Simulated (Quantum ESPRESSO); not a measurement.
CaHI under changes of volume

One of the cells (24.697 Å³/atom); the others are scaled copies at fixed shape and fractional positions:

```
I Ca H
1.0
     4.07100    0.00000    0.00000
     0.00000    4.07100    0.00000
     0.00000    0.00000    8.94100
I Ca H
2 2 2
Cartesian
  2.0355 0.0000 2.9058
  0.0000 2.0355 6.0352
  2.0355 0.0000 7.5104
  0.0000 2.0355 1.4306
  2.0355 2.0355 0.0000
  0.0000 0.0000 0.0000
```

| Item | Value |
| --- | --- |
| Program | Quantum ESPRESSO 7.5 |
| Functional | PBEsol |
| Potentials or basis | GBRV 1.5 PBEsol |
| Cutoff | 612 eV |
| Density cutoff | 4898 eV |
| k mesh | 7 × 7 × 3 |
| Occupations | fermi-dirac, width 0.05 eV |
| Spin | no spin polarisation |

| volume (Å³/atom) | energy over the lowest point (meV/atom) | pressure (GPa) | gap on the mesh (eV) |
| --- | --- | --- | --- |
| 23.215 | 0.00 | -1.0 | 3.21 |
| 23.709 | 4.16 | -1.7 | 3.23 |
| 24.203 | 10.23 | -2.3 | 3.24 |
| 24.697 | 18.01 | -2.8 | 3.25 |
| 25.191 | 27.32 | -3.3 | 3.25 |
| 25.684 | 37.98 | -3.7 | 3.25 |
| 26.178 | ? | ? | ? |

Question: What does the run at 26.178 Å³/atom give?

Answer: Energy over the lowest point 49.86 meV/atom; pressure -4.0 GPa; gap on the mesh 3.25 eV.

Worked out: A Birch-Murnaghan fit of order 3 (a polynomial in V^(-2/3)) to the other rows has its minimum at 22.54 Å³/atom, just outside them, with B0 = V·E''(V) = 37 GPa and B' = 4.1 at fixed shape and positions, which overstates the stiffness. It gives 49.89 meV/atom at 26.178 Å³/atom, against the run's 49.86, and -dE/dV = -4.0 GPa, against -4.0. 

Energies are extrapolated to zero smearing.

Caveats: spin-orbit coupling is left out, which moves the levels of the heavy elements; an odd mesh through Γ misses points on the zone boundary, where band edges often lie.

Cost: 7 timed runs behind this (PBEsol single point; inputs of 6 atoms) took 43 to 53 s of wall time each (median 46 s), on 2 MPI ranks of AMD EPYC 7R43 (Zen 3). Launch command: `OMP_NUM_THREADS=1 mpirun -n 2 pw.x -nk 2 -in pw.in > pw.out`. The hosts were shared, so the times are rough.
